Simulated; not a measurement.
# Ionisation of Ar: one atom, several choices of functional

Aim: the ionisation energy of Ar ([Ar]) to Ar⁺ ([Ne] 3s2 3p5) for each choice of functional, and which comes nearest the tabulated value.

The numbers are computed with a radial shooting solver on a logarithmic mesh, Libxc functionals (scalar-relativistic Kohn-Sham, spin-polarised, spherical densities, finite nucleus; open shells are filled with parallel spins first), except any that are marked as measured or tabulated.

**1. The system**

| Quantity | Value |
| --- | --- |
| element | argon (Z = 18) |
| charge | 0 |
| electrons | 18 |
| configuration | [Ar] |
| ion | Ar⁺, [Ne] 3s2 3p5 |
| choices | PBEsol; revPBE; OLYP; HCTH/407; BLYP; LDA (Slater exchange, Perdew-Wang correlation); B86b exchange with PBE correlation |

Outer shells as boxes (Hund's rule):

Ar
```
[Ne] core
3s [↑↓]
3p [↑↓][↑↓][↑↓]
```

Ar⁺
```
[Ne] core
3s [↑↓]
3p [↑↓][↑↓][↑ ]
```

**2. PBEsol: Ar**

Input:

```text
Z 18
configuration [Ar]
relativity scalar-relativistic
functional pbe_sol,pbe_sol
spin polarised
nucleus finite rms 3.4274 fm
c 137.035999084
```

**3. PBEsol: Ar⁺**

Settings, as their differences from step 2:

```diff
@@ -1,3 +1,3 @@
 Z 18
-configuration [Ar]
+configuration [Ne] 3s2 3p5
 relativity scalar-relativistic
```

**4. revPBE: Ar**

Input:

```text
Z 18
configuration [Ar]
relativity scalar-relativistic
functional pbe_r,pbe
spin polarised
nucleus finite rms 3.4274 fm
c 137.035999084
```

**5. revPBE: Ar⁺**

Settings, as their differences from step 4:

```diff
@@ -1,3 +1,3 @@
 Z 18
-configuration [Ar]
+configuration [Ne] 3s2 3p5
 relativity scalar-relativistic
```

**6. OLYP: Ar**

Input:

```text
Z 18
configuration [Ar]
relativity scalar-relativistic
functional optx,lyp
spin polarised
nucleus finite rms 3.4274 fm
c 137.035999084
```

**7. OLYP: Ar⁺**

Settings, as their differences from step 6:

```diff
@@ -1,3 +1,3 @@
 Z 18
-configuration [Ar]
+configuration [Ne] 3s2 3p5
 relativity scalar-relativistic
```

**8. HCTH/407: Ar**

Input:

```text
Z 18
configuration [Ar]
relativity scalar-relativistic
functional hcth_407
spin polarised
nucleus finite rms 3.4274 fm
c 137.035999084
```

**9. HCTH/407: Ar⁺**

Settings, as their differences from step 8:

```diff
@@ -1,3 +1,3 @@
 Z 18
-configuration [Ar]
+configuration [Ne] 3s2 3p5
 relativity scalar-relativistic
```

**10. BLYP: Ar**

Input:

```text
Z 18
configuration [Ar]
relativity scalar-relativistic
functional b88,lyp
spin polarised
nucleus finite rms 3.4274 fm
c 137.035999084
```

**11. BLYP: Ar⁺**

Settings, as their differences from step 10:

```diff
@@ -1,3 +1,3 @@
 Z 18
-configuration [Ar]
+configuration [Ne] 3s2 3p5
 relativity scalar-relativistic
```

**12. LDA (Slater exchange, Perdew-Wang correlation): Ar**

Input:

```text
Z 18
configuration [Ar]
relativity scalar-relativistic
functional lda,pw
spin polarised
nucleus finite rms 3.4274 fm
c 137.035999084
```

**13. LDA (Slater exchange, Perdew-Wang correlation): Ar⁺**

Settings, as their differences from step 12:

```diff
@@ -1,3 +1,3 @@
 Z 18
-configuration [Ar]
+configuration [Ne] 3s2 3p5
 relativity scalar-relativistic
```

**14. B86b exchange with PBE correlation: Ar**

Input:

```text
Z 18
configuration [Ar]
relativity scalar-relativistic
functional b86_mgc,pbe
spin polarised
nucleus finite rms 3.4274 fm
c 137.035999084
```

**15. B86b exchange with PBE correlation: Ar⁺**

Settings, as their differences from step 14:

```diff
@@ -1,3 +1,3 @@
 Z 18
-configuration [Ar]
+configuration [Ne] 3s2 3p5
 relativity scalar-relativistic
```

What does the calculation give? Wanted: for each run, functional; E(Ar); Δ-SCF; −ε(HOMO); <r> HOMO; error.

The runs gave:

```tsv
functional	E(Ar) (hartree)	Δ-SCF (eV)	−ε(HOMO) (eV)	<r> HOMO (bohr)	error (eV)
PBEsol	-528.48332	15.756	10.233	1.664	-0.00
revPBE	-529.34173	15.757	10.230	1.663	-0.00
OLYP	-529.46576	15.752	10.226	1.660	-0.01
HCTH/407	-529.51758	16.065	10.560	1.654	+0.31
BLYP	-529.43587	15.661	10.142	1.669	-0.10
LDA (Slater exchange, Perdew-Wang correlation)	-527.80851	15.920	10.385	1.665	+0.16
B86b exchange with PBE correlation	-529.41320	15.820	10.292	1.663	+0.06
```

In words: The NIST Atomic Spectra Database lists 15.760 eV (measured). Nearest is revPBE (-0.00 eV off), farthest HCTH/407 (+0.31 eV). The ionisation energies span 0.40 eV, the total energies of Ar 46.5 eV: most of the change in the total cancels in the difference. Open shells are spherical and high-spin; term and fine-structure splittings are not resolved.

**Sources of the measured values.**

NIST Atomic Spectra Database reports: ionisation energy of Ar 15.7596 eV.

Timing: 14 timed runs behind this took 0.13 to 0.34 s of wall time each (median 0.15 s), on one thread (processor not recorded).
